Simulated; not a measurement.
# CH3Ga (triplet): wB97M-V, B2PLYP, RPA-PBE over vertical spin and charge gaps and displaced geometries, cc-pVDZ

Aim: run CH3Ga (triplet) with these functionals over vertical spin and charge gaps and displaced geometries, and hold them against the top wave-function level at the same points.

Program: an electronic-structure code, Gaussian basis. Level of theory: cc-pVDZ, all electrons in the functionals, frozen cores in the correlation of double hybrids and RPA. These are calculated values, not measurements.

The runs, in order: wB97M-V, B2PLYP, RPA-PBE, at charge 0, triplet; charge 0, singlet; charge 0, quintet; charge 1, doublet; charge 1, quartet; displaced geometry v1; displaced geometry v2.

27 further runs of the same task are left out: 1 for a known fault of the program, 11 that didn't finish, 15 set aside as unsound or not needed.

## Step 1: The system

The geometry is a PBE0/def2-TZVP stationary point (not a proven minimum). No spin-orbit coupling is included. The filled d shell of Ga may be among the frozen orbitals whatever the setting's name suggests; the logs give the count.

5 atoms, charge 0, spin multiplicity 3.

Atoms are counted from 1 here; the program's logs count them from 0.

Bond lengths: C1–Ga2 1.956 Å, C1–H3 1.090 Å, C1–H4 1.087 Å, Ga2–H5 1.596 Å. Angles: Ga2–C1–H3 122.8°, Ga2–C1–H4 123.5°, H3–C1–H4 113.7°, C1–Ga2–H5 119.5°.

No dispersion term is added; wB97M-V holds VV10 nonlocal correlation.

The geometry shown and the zero of energy belong to the point charge 0, triplet. The yardstick, UCCSDT(Q), and other wave-function levels (R restricted, U unrestricted, valence and pair active spaces) come from earlier runs.

## Step 2: wB97M-V, charge 0, triplet

The input, in.yaml:

```yaml
crystal:
  periodic: [false, false, false]
  atoms:
    - {symbol: C, position_ang: [0.000000, 0.082980, 1.625733]}
    - {symbol: Ga, position_ang: [0.000000, -0.036718, -0.326926]}
    - {symbol: H, position_ang: [0.000000, 1.033629, 2.158538]}
    - {symbol: H, position_ang: [0.000000, -0.785147, 2.279606]}
    - {symbol: H, position_ang: [0.000000, 1.302631, -1.195794]}
basis:
  gaussian: {orbitals: cc-pVDZ}
magnetization: {spin_polarized: true, initial_magnetization: 2}
hamiltonian: {xc: {name: wB97M-V}}
output: {forces: true, orbitals: {seedname: orbitals}}
```

On the command line:

```sh
$ dft run in.yaml --threads 1 --pin off --events-out ev --progress --plain --max-ram 2393MiB
```

What it wrote (excerpt; [...] marks lines left out):

```text
Functional definition: wB97M-V
  name "wB97M-V"
  cite "Mardirossian & Head-Gordon, J. Chem. Phys. 144, 214110 (2016) doi:10.1063/1.4952647"
  cite "Becke, J. Chem. Phys. 107, 8554 (1997) doi:10.1063/1.475007"
  cite "Vydrov & Van Voorhis, J. Chem. Phys. 133, 244103 (2010) doi:10.1063/1.3521275"
  # Of w^i u^j: cxij and so on, Table III.
[...]
  gx(w, u) = 1 - cx + cx01*u + cx10*w
  gss(w, u) = css00 + css04*u^4 + css10*w + css20*w^2 + css43*w^4*u^3
  gos(w, u) = cos00 + cos10*w + (cos20 + cos21*u)*w^2 + (cos60 + cos61*u)*w^6
[...]
      + integral(e_c_pw_mod_opposite_spin*gos(b97_w_opposite, b97_u_opposite)) + vv10(b, c)
584 factors; integrals over basis functions are off by at most 1.2e-3 eV
180 factors; integrals over basis functions are off by at most 6.8e-6 eV
[...]
mean field -53456.18278084 eV, -1964.4784832939 hartree, gradient 4.1e-5 eV, S^2 2.004433; 0 other end points of the search recorded, 0 dependent functions left out
[...]
reference -53456.18281920 eV, -1964.4784847034 hartree; 21, 19 occupied and 35, 37 virtual orbitals, 584 factors
Total energy: -53456.18281920 eV, -1964.4784847034 hartree
Atom 0 at     0.000000     0.082980     1.625733 Å, force    -0.000000     0.002778    -0.311313 eV/Å
Atom 1 at     0.000000    -0.036718    -0.326926 Å, force    -0.000000     0.016006    -0.067440 eV/Å
Atom 2 at     0.000000     1.033629     2.158538 Å, force    -0.000000     0.270051     0.143557 eV/Å
Atom 3 at     0.000000    -0.785147     2.279606 Å, force    -0.000000    -0.256594     0.189479 eV/Å
Atom 4 at     0.000000     1.302631    -1.195794 Å, force    -0.000000    -0.032240     0.045717 eV/Å
Dipole moment:    -0.000000    -0.023389     0.183109 e Å
```

Run time: 11 s. Hardware: 1 thread of Arm Neoverse V2, shared host.

From the report: ⟨S²⟩ of the determinant 2.004 (pure triplet: 2.00).

## Step 3: wB97M-V, charge 0, singlet

Changes to in.yaml since step 2:

```diff
@@ -10,4 +10,4 @@
   gaussian: {orbitals: cc-pVDZ}
-magnetization: {spin_polarized: true, initial_magnetization: 2}
+magnetization: {spin_polarized: true, initial_magnetization: 0}
 hamiltonian: {xc: {name: wB97M-V}}
-output: {forces: true, orbitals: {seedname: orbitals}}
+output: {orbitals: {seedname: orbitals}}
```

The command is unchanged.

What it wrote (excerpt; [...] marks lines left out):

```text
Functional definition: wB97M-V
  name "wB97M-V"
  cite "Mardirossian & Head-Gordon, J. Chem. Phys. 144, 214110 (2016) doi:10.1063/1.4952647"
  cite "Becke, J. Chem. Phys. 107, 8554 (1997) doi:10.1063/1.475007"
  cite "Vydrov & Van Voorhis, J. Chem. Phys. 133, 244103 (2010) doi:10.1063/1.3521275"
  # Of w^i u^j: cxij and so on, Table III.
[...]
  gx(w, u) = 1 - cx + cx01*u + cx10*w
  gss(w, u) = css00 + css04*u^4 + css10*w + css20*w^2 + css43*w^4*u^3
  gos(w, u) = cos00 + cos10*w + (cos20 + cos21*u)*w^2 + (cos60 + cos61*u)*w^6
[...]
      + integral(e_c_pw_mod_opposite_spin*gos(b97_w_opposite, b97_u_opposite)) + vv10(b, c)
584 factors; integrals over basis functions are off by at most 1.2e-3 eV
180 factors; integrals over basis functions are off by at most 6.8e-6 eV
[...]
mean field -53456.10025039 eV, -1964.4754503555 hartree, gradient 1.0e-5 eV, S^2 1.004160; 4 other end points of the search recorded, 0 dependent functions left out
reference -53456.10028892 eV, -1964.4754517718 hartree; 20, 20 occupied and 36, 36 virtual orbitals, 584 factors
Total energy: -53456.10028892 eV, -1964.4754517718 hartree
```

Wall time 31 s (1 thread of Arm Neoverse V2, shared host).

From the report: ⟨S²⟩ of the determinant 1.004 (pure singlet: 0.00). The determinant is far from a pure spin state, so its energy mixes those of several spin states (harmless only where they are near-degenerate, as at dissociation).

From charge 0, triplet: +8.0 kJ/mol.

## Step 4: wB97M-V, charge 0, quintet

Changes to in.yaml since step 3:

```diff
@@ -10,3 +10,3 @@
   gaussian: {orbitals: cc-pVDZ}
-magnetization: {spin_polarized: true, initial_magnetization: 0}
+magnetization: {spin_polarized: true, initial_magnetization: 4}
 hamiltonian: {xc: {name: wB97M-V}}
```

The command is unchanged.

What it wrote (excerpt; [...] marks lines left out):

```text
Functional definition: wB97M-V
  name "wB97M-V"
  cite "Mardirossian & Head-Gordon, J. Chem. Phys. 144, 214110 (2016) doi:10.1063/1.4952647"
  cite "Becke, J. Chem. Phys. 107, 8554 (1997) doi:10.1063/1.475007"
  cite "Vydrov & Van Voorhis, J. Chem. Phys. 133, 244103 (2010) doi:10.1063/1.3521275"
  # Of w^i u^j: cxij and so on, Table III.
[...]
  gx(w, u) = 1 - cx + cx01*u + cx10*w
  gss(w, u) = css00 + css04*u^4 + css10*w + css20*w^2 + css43*w^4*u^3
  gos(w, u) = cos00 + cos10*w + (cos20 + cos21*u)*w^2 + (cos60 + cos61*u)*w^6
[...]
      + integral(e_c_pw_mod_opposite_spin*gos(b97_w_opposite, b97_u_opposite)) + vv10(b, c)
584 factors; integrals over basis functions are off by at most 1.2e-3 eV
180 factors; integrals over basis functions are off by at most 6.8e-6 eV
[...]
mean field -53450.80504417 eV, -1964.2808551165 hartree, gradient 8.1e-5 eV, S^2 6.013121; 0 other end points of the search recorded, 0 dependent functions left out
reference -53450.80508005 eV, -1964.2808564350 hartree; 22, 18 occupied and 34, 38 virtual orbitals, 584 factors
Total energy: -53450.80508005 eV, -1964.2808564350 hartree
```

Run time: 10 s. Hardware: 1 thread of Arm Neoverse V2, shared host.

From the report: ⟨S²⟩ of the determinant 6.013 (pure quintet: 6.00).

From charge 0, triplet: +518.9 kJ/mol.

## Step 5: wB97M-V, charge 1, doublet

Changes to in.yaml since step 4:

```diff
@@ -10,4 +10,5 @@
   gaussian: {orbitals: cc-pVDZ}
-magnetization: {spin_polarized: true, initial_magnetization: 4}
+total_charge: 1
+magnetization: {spin_polarized: true, initial_magnetization: 1}
 hamiltonian: {xc: {name: wB97M-V}}
-output: {orbitals: {seedname: orbitals}}
+output: {forces: true, orbitals: {seedname: orbitals}}
```

Launched as before.

What it wrote (excerpt; [...] marks lines left out):

```text
Functional definition: wB97M-V
  name "wB97M-V"
  cite "Mardirossian & Head-Gordon, J. Chem. Phys. 144, 214110 (2016) doi:10.1063/1.4952647"
  cite "Becke, J. Chem. Phys. 107, 8554 (1997) doi:10.1063/1.475007"
  cite "Vydrov & Van Voorhis, J. Chem. Phys. 133, 244103 (2010) doi:10.1063/1.3521275"
  # Of w^i u^j: cxij and so on, Table III.
[...]
  gx(w, u) = 1 - cx + cx01*u + cx10*w
  gss(w, u) = css00 + css04*u^4 + css10*w + css20*w^2 + css43*w^4*u^3
  gos(w, u) = cos00 + cos10*w + (cos20 + cos21*u)*w^2 + (cos60 + cos61*u)*w^6
[...]
      + integral(e_c_pw_mod_opposite_spin*gos(b97_w_opposite, b97_u_opposite)) + vv10(b, c)
584 factors; integrals over basis functions are off by at most 1.2e-3 eV
180 factors; integrals over basis functions are off by at most 6.8e-6 eV
[...]
mean field -53448.54404217 eV, -1964.1977648254 hartree, gradient 4.7e-5 eV, S^2 0.756953; 0 other end points of the search recorded, 0 dependent functions left out
[...]
reference -53448.54408255 eV, -1964.1977663095 hartree; 20, 19 occupied and 36, 37 virtual orbitals, 584 factors
Total energy: -53448.54408255 eV, -1964.1977663095 hartree
Atom 0 at     0.000000     0.082980     1.625733 Å, force    -0.000000    -1.712970    -0.674553 eV/Å
Atom 1 at     0.000000    -0.036718    -0.326926 Å, force    -0.000000     2.508428     1.605178 eV/Å
Atom 2 at     0.000000     1.033629     2.158538 Å, force    -0.000000     0.601142    -0.410423 eV/Å
Atom 3 at     0.000000    -0.785147     2.279606 Å, force    -0.000000    -0.252923     0.143454 eV/Å
Atom 4 at     0.000000     1.302631    -1.195794 Å, force    -0.000000    -1.143676    -0.663656 eV/Å
Dipole moment:    -0.000000    -0.212564    -0.099570 e Å
```

Run time: 9.5 s. Hardware: 1 thread of Arm Neoverse V2, shared host.

From the report: ⟨S²⟩ of the determinant 0.757 (pure doublet: 0.75).

From charge 0, triplet: +737.0 kJ/mol.

## Step 6: wB97M-V, charge 1, quartet

Changes to in.yaml since step 5:

```diff
@@ -11,3 +11,3 @@
 total_charge: 1
-magnetization: {spin_polarized: true, initial_magnetization: 1}
+magnetization: {spin_polarized: true, initial_magnetization: 3}
 hamiltonian: {xc: {name: wB97M-V}}
```

Launched as before.

What it wrote (excerpt; [...] marks lines left out):

```text
Functional definition: wB97M-V
  name "wB97M-V"
  cite "Mardirossian & Head-Gordon, J. Chem. Phys. 144, 214110 (2016) doi:10.1063/1.4952647"
  cite "Becke, J. Chem. Phys. 107, 8554 (1997) doi:10.1063/1.475007"
  cite "Vydrov & Van Voorhis, J. Chem. Phys. 133, 244103 (2010) doi:10.1063/1.3521275"
  # Of w^i u^j: cxij and so on, Table III.
[...]
  gx(w, u) = 1 - cx + cx01*u + cx10*w
  gss(w, u) = css00 + css04*u^4 + css10*w + css20*w^2 + css43*w^4*u^3
  gos(w, u) = cos00 + cos10*w + (cos20 + cos21*u)*w^2 + (cos60 + cos61*u)*w^6
[...]
      + integral(e_c_pw_mod_opposite_spin*gos(b97_w_opposite, b97_u_opposite)) + vv10(b, c)
584 factors; integrals over basis functions are off by at most 1.2e-3 eV
180 factors; integrals over basis functions are off by at most 6.8e-6 eV
[...]
mean field -53445.57779329 eV, -1964.0887571895 hartree, gradient 4.0e-5 eV, S^2 3.766593; 0 other end points of the search recorded, 0 dependent functions left out
[...]
reference -53445.57783080 eV, -1964.0887585681 hartree; 21, 18 occupied and 35, 38 virtual orbitals, 584 factors
Total energy: -53445.57783080 eV, -1964.0887585681 hartree
Atom 0 at     0.000000     0.082980     1.625733 Å, force    -0.000000     1.666745     2.593900 eV/Å
Atom 1 at     0.000000    -0.036718    -0.326926 Å, force    -0.000000    -2.825676    -1.390571 eV/Å
Atom 2 at     0.000000     1.033629     2.158538 Å, force    -0.000000     0.713222    -0.461780 eV/Å
Atom 3 at     0.000000    -0.785147     2.279606 Å, force    -0.000000    -1.283217    -0.650120 eV/Å
Atom 4 at     0.000000     1.302631    -1.195794 Å, force     0.000000     1.728925    -0.091429 eV/Å
Dipole moment:    -0.000000     0.251547     0.282907 e Å
```

Run time: 9 s. Hardware: 1 thread of Arm Neoverse V2, shared host.

From the report: ⟨S²⟩ of the determinant 3.767 (pure quartet: 3.75).

From charge 0, triplet: +1023.2 kJ/mol.

## Step 7: wB97M-V, displaced geometry v1

The input, in.yaml:

```yaml
crystal:
  periodic: [false, false, false]
  atoms:
    - {symbol: C, position_ang: [0.001952, 0.096021, 1.636729]}
    - {symbol: Ga, position_ang: [0.001119, -0.039820, -0.327083]}
    - {symbol: H, position_ang: [0.049083, 1.089837, 2.115768]}
    - {symbol: H, position_ang: [-0.053694, -0.791753, 2.266638]}
    - {symbol: H, position_ang: [-0.096078, 1.312204, -1.260251]}
basis:
  gaussian: {orbitals: cc-pVDZ}
magnetization: {spin_polarized: true, initial_magnetization: 2}
hamiltonian: {xc: {name: wB97M-V}}
output: {forces: true, orbitals: {seedname: orbitals}}
```

The command is unchanged.

What it wrote (excerpt; [...] marks lines left out):

```text
Functional definition: wB97M-V
  name "wB97M-V"
  cite "Mardirossian & Head-Gordon, J. Chem. Phys. 144, 214110 (2016) doi:10.1063/1.4952647"
  cite "Becke, J. Chem. Phys. 107, 8554 (1997) doi:10.1063/1.475007"
  cite "Vydrov & Van Voorhis, J. Chem. Phys. 133, 244103 (2010) doi:10.1063/1.3521275"
  # Of w^i u^j: cxij and so on, Table III.
[...]
  gx(w, u) = 1 - cx + cx01*u + cx10*w
  gss(w, u) = css00 + css04*u^4 + css10*w + css20*w^2 + css43*w^4*u^3
  gos(w, u) = cos00 + cos10*w + (cos20 + cos21*u)*w^2 + (cos60 + cos61*u)*w^6
[...]
      + integral(e_c_pw_mod_opposite_spin*gos(b97_w_opposite, b97_u_opposite)) + vv10(b, c)
584 factors; integrals over basis functions are off by at most 1.3e-3 eV
180 factors; integrals over basis functions are off by at most 5.4e-6 eV
[...]
mean field -53456.14804971 eV, -1964.4772069485 hartree, gradient 4.4e-5 eV, S^2 2.004932; 0 other end points of the search recorded, 0 dependent functions left out
[...]
reference -53456.14808811 eV, -1964.4772083596 hartree; 21, 19 occupied and 35, 37 virtual orbitals, 584 factors
Total energy: -53456.14808811 eV, -1964.4772083596 hartree
Atom 0 at     0.001952     0.096021     1.636729 Å, force     0.057784     0.382899    -0.550990 eV/Å
Atom 1 at     0.001119    -0.039820    -0.327083 Å, force    -0.090788     0.364776    -0.293391 eV/Å
Atom 2 at     0.049083     1.089837     2.115768 Å, force    -0.059520    -0.355594     0.157439 eV/Å
Atom 3 at    -0.053694    -0.791753     2.266638 Å, force     0.020233     0.042050     0.301480 eV/Å
Atom 4 at    -0.096078     1.312204    -1.260251 Å, force     0.072291    -0.434132     0.385463 eV/Å
Dipole moment:     0.011913    -0.031708     0.199417 e Å
```

Run time: 11 s. Hardware: 1 thread of Arm Neoverse V2, shared host.

From the report: ⟨S²⟩ of the determinant 2.005 (pure triplet: 2.00).

From charge 0, triplet: +3.4 kJ/mol.

## Step 8: wB97M-V, displaced geometry v2

The input, in.yaml:

```yaml
crystal:
  periodic: [false, false, false]
  atoms:
    - {symbol: C, position_ang: [0.138026, 0.078492, 1.616864]}
    - {symbol: Ga, position_ang: [-0.026848, -0.032832, -0.324201]}
    - {symbol: H, position_ang: [0.049772, 1.005091, 2.153083]}
    - {symbol: H, position_ang: [0.132881, -0.868955, 2.292365]}
    - {symbol: H, position_ang: [0.029822, 1.199690, -1.285919]}
basis:
  gaussian: {orbitals: cc-pVDZ}
magnetization: {spin_polarized: true, initial_magnetization: 2}
hamiltonian: {xc: {name: wB97M-V}}
output: {forces: true, orbitals: {seedname: orbitals}}
```

The command is unchanged.

What it wrote (excerpt; [...] marks lines left out):

```text
Functional definition: wB97M-V
  name "wB97M-V"
  cite "Mardirossian & Head-Gordon, J. Chem. Phys. 144, 214110 (2016) doi:10.1063/1.4952647"
  cite "Becke, J. Chem. Phys. 107, 8554 (1997) doi:10.1063/1.475007"
  cite "Vydrov & Van Voorhis, J. Chem. Phys. 133, 244103 (2010) doi:10.1063/1.3521275"
  # Of w^i u^j: cxij and so on, Table III.
[...]
  gx(w, u) = 1 - cx + cx01*u + cx10*w
  gss(w, u) = css00 + css04*u^4 + css10*w + css20*w^2 + css43*w^4*u^3
  gos(w, u) = cos00 + cos10*w + (cos20 + cos21*u)*w^2 + (cos60 + cos61*u)*w^6
[...]
      + integral(e_c_pw_mod_opposite_spin*gos(b97_w_opposite, b97_u_opposite)) + vv10(b, c)
584 factors; integrals over basis functions are off by at most 1.3e-3 eV
180 factors; integrals over basis functions are off by at most 6.7e-6 eV
[...]
mean field -53456.06652356 eV, -1964.4742109174 hartree, gradient 5.2e-5 eV, S^2 2.004429; 0 other end points of the search recorded, 0 dependent functions left out
[...]
reference -53456.06656229 eV, -1964.4742123408 hartree; 21, 19 occupied and 35, 37 virtual orbitals, 584 factors
Total energy: -53456.06656229 eV, -1964.4742123408 hartree
Atom 0 at     0.138026     0.078492     1.616864 Å, force    -0.293147    -2.178822     0.640894 eV/Å
Atom 1 at    -0.026848    -0.032832    -0.324201 Å, force     0.138793    -0.542915    -0.016368 eV/Å
Atom 2 at     0.049772     1.005091     2.153083 Å, force     0.120350     0.724909     0.554920 eV/Å
Atom 3 at     0.132881    -0.868955     2.292365 Å, force     0.075812     1.628931    -1.102825 eV/Å
Atom 4 at     0.029822     1.199690    -1.285919 Å, force    -0.041808     0.367896    -0.076621 eV/Å
Dipole moment:    -0.025427     0.021612     0.187563 e Å
```

Wall time 12 s (1 thread of Arm Neoverse V2, shared host).

From the report: ⟨S²⟩ of the determinant 2.004 (pure triplet: 2.00).

From charge 0, triplet: +11.2 kJ/mol.

## Step 9: B2PLYP, charge 0, triplet

The input, in.yaml:

```yaml
crystal:
  periodic: [false, false, false]
  atoms:
    - {symbol: C, position_ang: [0.000000, 0.082980, 1.625733]}
    - {symbol: Ga, position_ang: [0.000000, -0.036718, -0.326926]}
    - {symbol: H, position_ang: [0.000000, 1.033629, 2.158538]}
    - {symbol: H, position_ang: [0.000000, -0.785147, 2.279606]}
    - {symbol: H, position_ang: [0.000000, 1.302631, -1.195794]}
basis:
  gaussian: {orbitals: cc-pVDZ}
magnetization: {spin_polarized: true, initial_magnetization: 2}
hamiltonian: {xc: {name: B2PLYP}}
correlation: {electrons: outside_noble_gas}
```

Same command.

What it wrote (excerpt; [...] marks lines left out):

```text
Functional definition: B2PLYP
  name "B2PLYP"
  cite "Grimme, J. Chem. Phys. 124, 034108 (2006) doi:10.1063/1.2148954"
  cite "Becke, Phys. Rev. A 38, 3098 (1988) doi:10.1103/PhysRevA.38.3098"
  cite "Lee, Yang & Parr, Phys. Rev. B 37, 785 (1988) doi:10.1103/PhysRevB.37.785"
[...]
584 factors; integrals over basis functions are off by at most 1.2e-3 eV
[...]
mean field -53445.64168252 eV, -1964.0911050756 hartree, gradient 8.2e-6 eV, S^2 2.007692; 0 other end points of the search recorded, 0 dependent functions left out
15 core orbitals not correlated: weight in the atoms' cores, before any rotation towards them, 0.992 or more for the frozen orbitals, at most 0.009 for the correlated occupied ones
reference -53445.64181517 eV, -1964.0911099502 hartree; 6, 4 occupied and 35, 37 virtual orbitals, 584 factors
second order -5.59333831 eV of doubles, -0.00000000 eV of singles
Total energy: -53447.15201651 eV, -1964.1466088260 hartree
```

Wall time 2.3 s (1 thread of Arm Neoverse V2, shared host).

From the report: ⟨S²⟩ of the determinant 2.008 (pure triplet: 2.00).

## Step 10: B2PLYP, charge 0, singlet

Changes to in.yaml since step 9:

```diff
@@ -10,3 +10,3 @@
   gaussian: {orbitals: cc-pVDZ}
-magnetization: {spin_polarized: true, initial_magnetization: 2}
+magnetization: {spin_polarized: true, initial_magnetization: 0}
 hamiltonian: {xc: {name: B2PLYP}}
```

Launched as before.

What it wrote (excerpt; [...] marks lines left out):

```text
Functional definition: B2PLYP
  name "B2PLYP"
  cite "Grimme, J. Chem. Phys. 124, 034108 (2006) doi:10.1063/1.2148954"
  cite "Becke, Phys. Rev. A 38, 3098 (1988) doi:10.1103/PhysRevA.38.3098"
  cite "Lee, Yang & Parr, Phys. Rev. B 37, 785 (1988) doi:10.1103/PhysRevB.37.785"
[...]
584 factors; integrals over basis functions are off by at most 1.2e-3 eV
[...]
mean field -53445.55604830 eV, -1964.0879580760 hartree, gradient 1.3e-6 eV, S^2 1.007715; 8 other end points of the search recorded, 0 dependent functions left out
15 core orbitals not correlated: weight in the atoms' cores, before any rotation towards them, 0.993 or more for the frozen orbitals, at most 0.008 for the correlated occupied ones
reference -53445.55618054 eV, -1964.0879629358 hartree; 5, 5 occupied and 36, 36 virtual orbitals, 584 factors
second order -5.58233999 eV of doubles, -0.00000000 eV of singles
Total energy: -53447.06341234 eV, -1964.1433526827 hartree
```

Run time: 12 s. Hardware: 1 thread of Arm Neoverse V2, shared host.

From the report: ⟨S²⟩ of the determinant 1.008 (pure singlet: 0.00). The determinant is far from a pure spin state, so its energy mixes those of several spin states (harmless only where they are near-degenerate, as at dissociation).

From charge 0, triplet: +8.5 kJ/mol.

## Step 11: B2PLYP, charge 0, quintet

Changes to in.yaml since step 10:

```diff
@@ -10,3 +10,3 @@
   gaussian: {orbitals: cc-pVDZ}
-magnetization: {spin_polarized: true, initial_magnetization: 0}
+magnetization: {spin_polarized: true, initial_magnetization: 4}
 hamiltonian: {xc: {name: B2PLYP}}
```

Launched as before.

What it wrote (excerpt; [...] marks lines left out):

```text
Functional definition: B2PLYP
  name "B2PLYP"
  cite "Grimme, J. Chem. Phys. 124, 034108 (2006) doi:10.1063/1.2148954"
  cite "Becke, Phys. Rev. A 38, 3098 (1988) doi:10.1103/PhysRevA.38.3098"
  cite "Lee, Yang & Parr, Phys. Rev. B 37, 785 (1988) doi:10.1103/PhysRevB.37.785"
[...]
584 factors; integrals over basis functions are off by at most 1.2e-3 eV
[...]
mean field -53440.50099675 eV, -1963.9021883581 hartree, gradient 2.7e-6 eV, S^2 6.022852; 0 other end points of the search recorded, 0 dependent functions left out
15 core orbitals not correlated: weight in the atoms' cores, before any rotation towards them, 0.978 or more for the frozen orbitals, at most 0.021 for the correlated occupied ones
reference -53440.50113159 eV, -1963.9021933132 hartree; 7, 3 occupied and 34, 38 virtual orbitals, 584 factors
second order -5.09496375 eV of doubles, -0.00000000 eV of singles
Total energy: -53441.87677180 eV, -1963.9527471586 hartree
```

Run time: 2.5 s. Hardware: 1 thread of Arm Neoverse V2, shared host.

From the report: ⟨S²⟩ of the determinant 6.023 (pure quintet: 6.00).

From charge 0, triplet: +509.0 kJ/mol.

(Part 1 of 2 ends here.)
